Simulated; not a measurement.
**TiO2: As on a Ti site**

Aim: put As on a Ti site into a supercell of TiO2, relax it, and see where its spin, its levels and any extra charge sit.

Program: an electronic-structure code. Level of theory: DFT PBE, scalar-relativistic, plane waves, PAW. These are calculated values, not measurements.

## (1) The structure to begin with

Symmetry: C2/m, No. 12, monoclinic system. Conventional cell: a = 12.307 Å, b = 3.767 Å, c = 6.616 Å, α = 90.00°, β = 106.95°, γ = 90.00°. Around Ti (site symmetry m) lie 5 O at 1.78 to 2.03 Å. Ti (site symmetry m) has 6 O at 1.86 to 2.16 Å as nearest neighbours. Around O (site symmetry m) lie 3 Ti at 1.86 to 2.16 Å. Around O (site symmetry m) lie 3 Ti at 1.94 to 2.03 Å. O (site symmetry m) has 2 Ti at 1.78 to 1.87 Å as nearest neighbours. Around O (site symmetry m) lie 3 Ti at 1.96 to 2.16 Å.

Coordinates:

```cif
data_structure
_symmetry_space_group_name_H-M 'P 1'
_symmetry_Int_Tables_number 1
_cell_length_a 7.5339
_cell_length_b 7.8394
_cell_length_c 10.4365
_cell_angle_alpha 83.364
_cell_angle_beta 79.603
_cell_angle_gamma 76.098
_cell_volume 586.83
loop_
_atom_site_label
_atom_site_type_symbol
_atom_site_fract_x
_atom_site_fract_y
_atom_site_fract_z
_atom_site_occupancy
Ti1 Ti 0.17906 0.83717 0.44660 1
Ti2 Ti 0.67906 0.83717 0.44660 1
Ti3 Ti 0.42906 0.33717 0.94659 1
Ti4 Ti 0.92906 0.33717 0.94659 1
Ti5 Ti 0.17760 0.54487 0.74473 1
Ti6 Ti 0.42760 0.04487 0.24473 1
Ti7 Ti 0.67760 0.54487 0.74473 1
Ti8 Ti 0.92760 0.04487 0.24473 1
Ti9 Ti 0.07094 0.66283 0.05341 1
Ti10 Ti 0.57094 0.66283 0.05341 1
Ti11 Ti 0.32094 0.16283 0.55341 1
Ti12 Ti 0.82094 0.16283 0.55341 1
Ti13 Ti 0.07240 0.95513 0.75527 1
Ti14 Ti 0.32240 0.45513 0.25527 1
Ti15 Ti 0.57240 0.95513 0.75527 1
Ti16 Ti 0.82240 0.45513 0.25527 1
O1 O 0.09249 0.75666 0.87336 1
O2 O 0.34249 0.25666 0.37336 1
O3 O 0.59249 0.75666 0.87336 1
O4 O 0.84249 0.25666 0.37336 1
O5 O 0.17665 0.00863 0.28477 1
O6 O 0.67665 0.00863 0.28477 1
O7 O 0.42665 0.50863 0.78477 1
O8 O 0.92665 0.50863 0.78477 1
O9 O 0.00118 0.86484 0.13046 1
O10 O 0.50118 0.86483 0.13046 1
O11 O 0.25118 0.36483 0.63046 1
O12 O 0.75118 0.36483 0.63046 1
O13 O 0.15751 0.74334 0.62664 1
O14 O 0.40751 0.24334 0.12664 1
O15 O 0.65751 0.74334 0.62664 1
O16 O 0.90751 0.24334 0.12664 1
O17 O 0.08687 0.08974 0.56276 1
O18 O 0.33687 0.58974 0.06276 1
O19 O 0.58688 0.08974 0.56276 1
O20 O 0.83688 0.58974 0.06276 1
O21 O 0.24882 0.63516 0.36954 1
O22 O 0.74882 0.63517 0.36954 1
O23 O 0.49882 0.13517 0.86954 1
O24 O 0.99882 0.13517 0.86954 1
O25 O 0.16312 0.41026 0.93724 1
O26 O 0.41313 0.91026 0.43724 1
O27 O 0.66312 0.41026 0.93724 1
O28 O 0.91312 0.91026 0.43724 1
O29 O 0.07335 0.49137 0.21523 1
O30 O 0.57335 0.49137 0.21523 1
O31 O 0.32335 0.99137 0.71523 1
O32 O 0.82335 0.99137 0.71523 1
```

The runs take a perfect supercell of 48 atoms; the defect goes to fractional position (0.179, 0.837, 0.447).

## (2) The perfect supercell

File input.yaml:

```yaml
crystal:
  lattice:
    - [0.0, -7.533873, 0.0]
    - [-4.225251, -1.883468, -6.328967]
    - [8.081903, -1.883468, -6.328967]
  atoms:
    - { symbol: Ti, position: [0.17906, 0.837166, 0.446595] }
    - { symbol: Ti, position: [0.67906, 0.837166, 0.446595] }
    - { symbol: Ti, position: [0.42906, 0.337166, 0.946595] }
    - { symbol: Ti, position: [0.92906, 0.337166, 0.946595] }
    - { symbol: Ti, position: [0.1776, 0.544871, 0.74473] }
    - { symbol: Ti, position: [0.4276, 0.044871, 0.24473] }
    - { symbol: Ti, position: [0.6776, 0.544871, 0.74473] }
    - { symbol: Ti, position: [0.9276, 0.044871, 0.24473] }
    - { symbol: Ti, position: [0.07094, 0.662834, 0.053405] }
    - { symbol: Ti, position: [0.570941, 0.662832, 0.053405] }
    - { symbol: Ti, position: [0.32094, 0.162834, 0.553405] }
    - { symbol: Ti, position: [0.82094, 0.162834, 0.553405] }
    - { symbol: Ti, position: [0.0724, 0.955129, 0.75527] }
    - { symbol: Ti, position: [0.3224, 0.455129, 0.25527] }
    - { symbol: Ti, position: [0.5724, 0.955129, 0.75527] }
    - { symbol: Ti, position: [0.8224, 0.455129, 0.25527] }
    - { symbol: O, position: [0.092495, 0.756657, 0.873363] }
    - { symbol: O, position: [0.342495, 0.256657, 0.373363] }
    - { symbol: O, position: [0.592495, 0.756657, 0.873363] }
    - { symbol: O, position: [0.842495, 0.256657, 0.373363] }
    - { symbol: O, position: [0.176651, 0.008628, 0.284768] }
    - { symbol: O, position: [0.676651, 0.008629, 0.284768] }
    - { symbol: O, position: [0.426651, 0.508629, 0.784768] }
    - { symbol: O, position: [0.926651, 0.508629, 0.784767] }
    - { symbol: O, position: [0.001177, 0.864835, 0.130457] }
    - { symbol: O, position: [0.501177, 0.864834, 0.130457] }
    - { symbol: O, position: [0.251177, 0.364834, 0.630457] }
    - { symbol: O, position: [0.751177, 0.364834, 0.630457] }
    - { symbol: O, position: [0.157505, 0.743343, 0.626637] }
    - { symbol: O, position: [0.407505, 0.243342, 0.126637] }
    - { symbol: O, position: [0.657505, 0.743342, 0.626637] }
    - { symbol: O, position: [0.907505, 0.243342, 0.126637] }
    - { symbol: O, position: [0.086875, 0.089738, 0.562762] }
    - { symbol: O, position: [0.336875, 0.589738, 0.062762] }
    - { symbol: O, position: [0.586875, 0.089738, 0.562762] }
    - { symbol: O, position: [0.836875, 0.589739, 0.062761] }
    - { symbol: O, position: [0.248823, 0.635165, 0.369543] }
    - { symbol: O, position: [0.748823, 0.635166, 0.369543] }
    - { symbol: O, position: [0.498823, 0.135165, 0.869543] }
    - { symbol: O, position: [0.998823, 0.135165, 0.869543] }
    - { symbol: O, position: [0.163125, 0.410261, 0.937239] }
    - { symbol: O, position: [0.413125, 0.910261, 0.437239] }
    - { symbol: O, position: [0.663125, 0.410261, 0.937239] }
    - { symbol: O, position: [0.913125, 0.910261, 0.437239] }
    - { symbol: O, position: [0.073349, 0.491372, 0.215232] }
    - { symbol: O, position: [0.573349, 0.491371, 0.215232] }
    - { symbol: O, position: [0.323349, 0.991371, 0.715232] }
    - { symbol: O, position: [0.823349, 0.991371, 0.715233] }
basis:
  ecutwfc: 420
  fft_grid_basis: typed
kpoints:
  mp_grid: { grid: [2, 2, 1] }
hamiltonian:
  xc: pbe
  pseudopotentials: { kind: paw }
scf:
  occupations: { method: gaussian, width: 0.05 }
output:
  forces: true
  stress: false
  eigenvalues: true
  bader: false
  write_density: true
  volumetric_format: npy
```

On the command line:

```sh
> dft run input.yaml --threads 4 --pin off --max-ram 10240MiB --backend cpu --events-out ev --progress --plain --runs-dir out
```

The program printed, cut to the lines that bear on the results:

```text
Warning: the atoms were moved onto the symmetric positions of the space group found under crystal.symmetry.tolerance 1.0e-5 (fractional; no operation is sought that the atoms, as they stand in a round, miss by more than twice it, and no atom is moved by as much as it), and the run uses [...]
Warning: RAYON_NUM_THREADS=4 ignored (pool sized by the plan → 4); use --threads N
[...]
Pseudopotentials: kind: paw
Pseudopotential: Ti, paw, valence charge 12, recommended cutoff 420 eV (normal), Ti.paw
Pseudopotential: O, paw, valence charge 6, recommended cutoff 420 eV (normal), O.paw
Functional definition: PBE
[...]
Crystal: 48 atoms, lattice volume = 586.825 Å³
Basis set: ecut = 420 eV, 11453 PW (Γ), exchange–correlation on 108×108×144 points (8 copies of the dense FFT grid, shifted against one another)
[...]
k-points: 4
[...]
SCF iter   1: F=—  HF=-58220.289552 eV  |F-HF|=—  |Δ(HF+E_count)|=         —  Δρ=4.85e-3  dr2=1.22e-1  ethr=1.77e-3  ⟨swp⟩=5.0  Hψ=3608  notcnv=0  defer=16
[...]
SCF iter  11: F=-58220.280924 eV  HF=-58220.280924 eV  |F-HF|=8.25e-9  |Δ(HF+E_count)|=   6.62e-8  Δρ=2.67e-6  dr2=4.89e-8  ethr=2.60e-11  ⟨swp⟩=9.2  Hψ=3381  notcnv=0
[...]
SCF converged after 11 iterations
Free energy (F): -58220.280924 eV
[...]
E sigma→0 (E₀):  -58220.280924 eV
Fermi energy:    7.523029 eV
[...]
--- Forces (eV/Å), atoms counted from 1 ---
  atom   1  Ti     0.04837195    -0.00816123     0.18209426
  atom   2  Ti     0.04837195    -0.00816123     0.18209426
  atom   3  Ti     0.04837195    -0.00816123     0.18209426
  atom   4  Ti     0.04837195    -0.00816123     0.18209426
  atom   5  Ti    -0.01313677     0.01270152     0.06587434
  atom   6  Ti    -0.01313677     0.01270152     0.06587434
  atom   7  Ti    -0.01313677     0.01270152     0.06587434
  atom   8  Ti    -0.01313677     0.01270152     0.06587434
[...]
--- Band table (eV) ---
[...]
```

It took 20 s on 4 threads of Arm Neoverse V1, shared host; peak memory 2.6 GiB.

## (3) Relaxing the defect cell


Edit input.yaml of step 2 so:

```diff
@@ -6,3 +6,3 @@
   atoms:
-    - { symbol: Ti, position: [0.17906, 0.837166, 0.446595] }
+    - { symbol: As, position: [0.1807046822, 0.8417113468, 0.4468069304], spin: 0.5 }
     - { symbol: Ti, position: [0.67906, 0.837166, 0.446595] }
@@ -11,5 +11,5 @@
     - { symbol: Ti, position: [0.1776, 0.544871, 0.74473] }
-    - { symbol: Ti, position: [0.4276, 0.044871, 0.24473] }
+    - { symbol: Ti, position: [0.4299579317, 0.0378651625, 0.2438964173] }
     - { symbol: Ti, position: [0.6776, 0.544871, 0.74473] }
-    - { symbol: Ti, position: [0.9276, 0.044871, 0.24473] }
+    - { symbol: Ti, position: [0.9292529927, 0.0452053216, 0.2444069317] }
     - { symbol: Ti, position: [0.07094, 0.662834, 0.053405] }
@@ -26,3 +26,3 @@
     - { symbol: O, position: [0.842495, 0.256657, 0.373363] }
-    - { symbol: O, position: [0.176651, 0.008628, 0.284768] }
+    - { symbol: O, position: [0.1800114557, 0.0023043304, 0.2860074504], spin: 0.5 }
     - { symbol: O, position: [0.676651, 0.008629, 0.284768] }
@@ -34,3 +34,3 @@
     - { symbol: O, position: [0.751177, 0.364834, 0.630457] }
-    - { symbol: O, position: [0.157505, 0.743343, 0.626637] }
+    - { symbol: O, position: [0.1572049941, 0.7418517095, 0.6248408599], spin: 0.5 }
     - { symbol: O, position: [0.407505, 0.243342, 0.126637] }
@@ -38,3 +38,3 @@
     - { symbol: O, position: [0.907505, 0.243342, 0.126637] }
-    - { symbol: O, position: [0.086875, 0.089738, 0.562762] }
+    - { symbol: O, position: [0.086560914, 0.0932998145, 0.5618424737] }
     - { symbol: O, position: [0.336875, 0.589738, 0.062762] }
@@ -42,3 +42,3 @@
     - { symbol: O, position: [0.836875, 0.589739, 0.062761] }
-    - { symbol: O, position: [0.248823, 0.635165, 0.369543] }
+    - { symbol: O, position: [0.2522530008, 0.6352534905, 0.3684250874], spin: 0.5 }
     - { symbol: O, position: [0.748823, 0.635166, 0.369543] }
@@ -47,5 +47,5 @@
     - { symbol: O, position: [0.163125, 0.410261, 0.937239] }
-    - { symbol: O, position: [0.413125, 0.910261, 0.437239] }
+    - { symbol: O, position: [0.4071740061, 0.904194072, 0.4375193513], spin: 0.5 }
     - { symbol: O, position: [0.663125, 0.410261, 0.937239] }
-    - { symbol: O, position: [0.913125, 0.910261, 0.437239] }
+    - { symbol: O, position: [0.910697322, 0.9080759415, 0.4361317417], spin: 0.5 }
     - { symbol: O, position: [0.073349, 0.491372, 0.215232] }
@@ -54,2 +54,4 @@
     - { symbol: O, position: [0.823349, 0.991371, 0.715233] }
+magnetization:
+  spin_polarized: true
 basis:
@@ -67,5 +69,10 @@
   stress: false
-  eigenvalues: true
+  eigenvalues: false
   bader: false
-  write_density: true
+  write_density: false
   volumetric_format: npy
+  populations: true
+relax:
+  adjacent_minimum: "off"
+  max_steps: 30
+  f_tol: 0.05
```

On the command line:

```sh
> dft run input.yaml --threads 4 --pin off --max-ram 10240MiB --backend cpu --events-out ev --progress --plain --runs-dir out
```

The program printed:

```text
settings of this run that can trade accuracy for cost: output.eigenvalues: false. Do not mix this run's numbers with those of runs without the same settings; the input reference describes each key
Warning: RAYON_NUM_THREADS=4 ignored (pool sized by the plan → 4); use --threads N
Engine: dft, aarch64-unknown-linux-gnu
[... 1 set-up line as earlier in the session ...]
Pseudopotential: As, paw, valence charge 15, recommended cutoff 420 eV (normal), As.paw
[... 3 set-up lines as earlier in the session ...]
  parameter kappa = 0.804
  parameter beta = 0.06672455060314922
  exchange = pbe_x(kappa = kappa, mu = beta*pi^2/3)
  correlation = pbe_c(beta = beta)
Crystal: 48 atoms, lattice volume = 586.825 Å³
Basis set: ecut = 420 eV, 11453 PW (Γ), exchange–correlation on 108×108×144 points (8 copies of the dense FFT grid, shifted against one another)
Bands: 243, of which v1, the nominal top of the filled ones, is band 194 counted from 1 (193 counted from 0)
Symmetry: 1 space group operations
Space group: P1 (ITA 1), of the structure as read, at distance tolerance 8.4e-5 Å
Magnetic group: BNS 1.1 (UNI 1), of the structure as read, at distance tolerance 8.4e-5 Å
k-points: 4
Non-local potential: As, projectors of the file, l = 0: 2, l = 1: 2, l = 2: 3, l = 3: 1
Non-local potential: Ti, projectors of the file, l = 0: 3, l = 1: 2, l = 2: 3, l = 3: 1
Non-local potential: O, projectors of the file, l = 0: 2, l = 1: 2, l = 2: 1
PAW form: soft (Blöchl's): semilocal exchange-correlation on the pseudo side does not see the compensation charge
PAW one-centre angular grid: As, 590 points (default); XC on 64 Gauss nodes
PAW one-centre angular grid: Ti, 590 points (default); XC on 64 Gauss nodes
PAW one-centre angular grid: O, 110 points (default); XC on 64 Gauss nodes
Initial density: superposition of atomic densities (chi_scale 0.1, normalization cell, long waves kept (reshape's long-wave potential 0.20 eV rms))
Starting moments: Σ|m| = 3 μB on 6 of 48 sites
Initial wavefunctions: pseudopotential atomic-orbital guess
Functional: x = pbe(κ = 0.804, μ = 0.2195149727645171), c = pbe(β = 0.06672455060314922)
SCF iter   1: F=—  HF=-60571.736553 eV  |F-HF|=—  |Δ(HF+E_count)|=         —  Δρ=3.87e-2 (↑3.87e-2 ↓3.34e-2)  dr2=5.91e1  dr2_m=5.74e-1  M=0.052 μB ∫|m|=1.380 μB  β_m=0.30  ethr=3.10e-3  ⟨swp⟩=5.0  Hψ=7260  notcnv=0  defer=4
Mixer restart at iter 1: flushing history
preconditioner: auto → Resta (q_TF=auto, 2.545 Å⁻¹)  ε∞=7.5  [insulator: Δε(μ)=0.089 eV  Ē_g=9.630 eV  σ=0.050 eV  W_gap=0.78  n_scr=158 (ndim 8)  ℏωp=24.6 eV  f_vac=0.048  D(μ)=5.63/eV (n_scr^D=20)  ε∞_Penn≈7.5]
spin=Collinear: Resta preconditioning applied to the charge; magnetization (m = ρ↑ − ρ↓) channel mixes plain (no charge-response kernel on spin).
SCF iter   2: F=—  HF=-60563.774188 eV  |F-HF|=—  |Δ(HF+E_count)|=    7.96e0  Δρ=2.27e-2 (↑2.27e-2 ↓2.24e-2)  dr2=1.86e1  dr2_m=3.61e-1  M=0.378 μB ∫|m|=0.905 μB  β_m=0.45  ethr=3.10e-3  ⟨swp⟩=2.1  Hψ=3002  notcnv=0  defer=292
preconditioner: auto → Kerker (q_TF=auto, 2.545 Å⁻¹)  [metal: Δε(μ)=0.059 eV  Ē_g=9.691 eV  σ=0.050 eV  W_gap=0.46  n_scr=158 (ndim 8)  ℏωp=24.6 eV  f_vac=0.051  D(μ)=16.84/eV (n_scr^D=112)]
spin=Collinear: Kerker preconditioning applied to the charge; magnetization (m = ρ↑ − ρ↓) channel mixes plain (no charge-response kernel on spin).
SCF iter   3: F=—  HF=-60567.412012 eV  |F-HF|=—  |Δ(HF+E_count)|=    3.64e0  Δρ=1.38e-2 (↑1.11e-2 ↓1.38e-2)  dr2=4.04e0  dr2_m=8.05e-2  M=0.878 μB ∫|m|=1.002 μB  β_m=0.60  ethr=3.10e-3  ⟨swp⟩=2.0  Hψ=3115  notcnv=0  defer=285
SCF iter   4: F=—  HF=-60569.749588 eV  |F-HF|=—  |Δ(HF+E_count)|=    2.34e0  Δρ=7.15e-3 (↑7.15e-3 ↓7.10e-3)  dr2=1.80e0  dr2_m=1.38e-2  M=0.983 μB ∫|m|=1.063 μB  β_m=0.62  ethr=1.04e-3  ⟨swp⟩=2.0  Hψ=3343  notcnv=0  defer=321
[... 116 lines left out ...]
    - { symbol: O, position: [0.5928263558482101, 0.7576164457910224, 0.8735452902541088] }
    - { symbol: O, position: [0.8443814457845533, 0.25506665575040544, 0.37290909203163697] }
    - { symbol: O, position: [0.1788546555783735, -0.0009190004410407071, 0.28491750975815894] }
    - { symbol: O, position: [0.6762402086620248, 0.007805489698893359, 0.28632871496754764] }
    - { symbol: O, position: [0.42610897895173483, 0.5089911668596578, 0.7865387961276535] }
    - { symbol: O, position: [0.927069479879864, 0.5065233970007995, 0.7844114260679114] }
    - { symbol: O, position: [-0.0020367622151745146, 0.8646159982151115, 0.12981661889162685] }
    - { symbol: O, position: [0.5043838139854229, 0.8654983602244523, 0.13044485981819234] }
    - { symbol: O, position: [0.2548514881016497, 0.36648438731724003, 0.6307575231121989] }
    - { symbol: O, position: [0.7466399508254351, 0.3666878059965366, 0.6310824641527362] }
    - { symbol: O, position: [0.15662610070526756, 0.7451774497629726, 0.6263470764872142] }
    - { symbol: O, position: [0.4068716952134532, 0.2438814704369989, 0.1271063593707279] }
    - { symbol: O, position: [0.6575274822443926, 0.7418382877660407, 0.6275752848031926] }
    - { symbol: O, position: [0.9082015866509056, 0.24131703215167077, 0.126452864263442] }
    - { symbol: O, position: [0.0837332664343372, 0.09863172238350171, 0.5664412793289099] }
    - { symbol: O, position: [0.33583269787356707, 0.5929021472377655, 0.06414056258693276] }
    - { symbol: O, position: [0.5873644470325766, 0.08914677762130518, 0.5617271728329086] }
    - { symbol: O, position: [0.8370886306178639, 0.5891934599509214, 0.062394193293270256] }
    - { symbol: O, position: [0.2490272974637811, 0.6339661510453747, 0.37117927067226003] }
    - { symbol: O, position: [0.7494506980371392, 0.6316839832555082, 0.36927205745489045] }
    - { symbol: O, position: [0.4984980393095014, 0.13537679961649585, 0.8688561179324457] }
    - { symbol: O, position: [0.9988748711227621, 0.13479924391325726, 0.8692474102895108] }
    - { symbol: O, position: [0.16331440196370928, 0.4093876586455868, 0.9370783311260377] }
    - { symbol: O, position: [0.4143532813684273, 0.9057139025433336, 0.43439530856448927] }
    - { symbol: O, position: [0.6634134257541202, 0.4089361691928971, 0.9370351931542652] }
    - { symbol: O, position: [0.915577385807846, 0.9045950774430946, 0.43420325169747487] }
    - { symbol: O, position: [0.07328147661307235, 0.4915605645971026, 0.21406131235491316] }
    - { symbol: O, position: [0.57400399772808, 0.49135990093290305, 0.21437336648663072] }
    - { symbol: O, position: [0.32389011943415935, 0.9926497603241823, 0.7144551832977072] }
    - { symbol: O, position: [0.8225852991721567, 0.9929771808370387, 0.7143613481168051] }
--- Löwdin populations: 48 sites ---
  site symbol       q [e]    m [muB]
     0     As     13.4101     0.2603
     1     Ti     10.6658     0.0907
     2     Ti     10.6567     0.0042
     3     Ti     10.6566     0.0039
     4     Ti     10.6474     0.0840
     5     Ti     10.6391     0.0329
     6     Ti     10.6411     0.0078
     7     Ti     10.6406     0.0309
     8     Ti     10.6545     0.0030
     9     Ti     10.6560     0.0018
    10     Ti     10.6581     0.0183
    11     Ti     10.6568     0.0096
    12     Ti     10.6381     0.0149
    13     Ti     10.6417     0.0252
    14     Ti     10.6396     0.0030
    15     Ti     10.6397     0.0040
    16      O      6.6488     0.0074
    17      O      6.6504    -0.0001
    18      O      6.6447     0.0000
    19      O      6.6491     0.0000
    20      O      6.6616     0.0715
    21      O      6.6455     0.0212
    22      O      6.6525    -0.0018
    23      O      6.6571     0.0002
    24      O      6.5418    -0.0001
    25      O      6.5429    -0.0001
    26      O      6.5366     0.0031
    27      O      6.5372     0.0025
    28      O      6.6572     0.0687
    29      O      6.6442     0.0094
    30      O      6.6408    -0.0017
    31      O      6.6453     0.0046
    32      O      6.6867     0.0225
    33      O      6.7071     0.0004
    34      O      6.7135     0.0030
    35      O      6.7069    -0.0000
    36      O      6.6451     0.0390
    37      O      6.5416    -0.0011
    38      O      6.5411     0.0001
    39      O      6.5407     0.0021
    40      O      6.7069     0.0029
    41      O      6.7132     0.0684
    42      O      6.7073     0.0002
    43      O      6.7120     0.0680
    44      O      6.6548     0.0009
    45      O      6.6568     0.0001
    46      O      6.6560    -0.0001
    47      O      6.6558    -0.0002
  spilling = 0.003506 (of n_electrons = 387.000000)
settings of this run that can trade accuracy for cost: output.eigenvalues: false. Do not mix this run's numbers with those of runs without the same settings; the input reference describes each key
```

It took 3.7 min on 4 threads of Arm Neoverse V1, shared host; peak memory 3.1 GiB.

| step | energy from step 1 (eV) | largest force component (eV/Å) |
| --- | --- | --- |
| 1 | 0.000 | 1.232 |
| 2 | -0.102 | 0.685 |
| 3 | -0.087 | 0.570 |
| 4 | -0.142 | 0.271 |
| 5 | -0.154 | 0.084 |
| 6 | -0.157 | 0.035 |

(Part 1 of 4 ends here.)
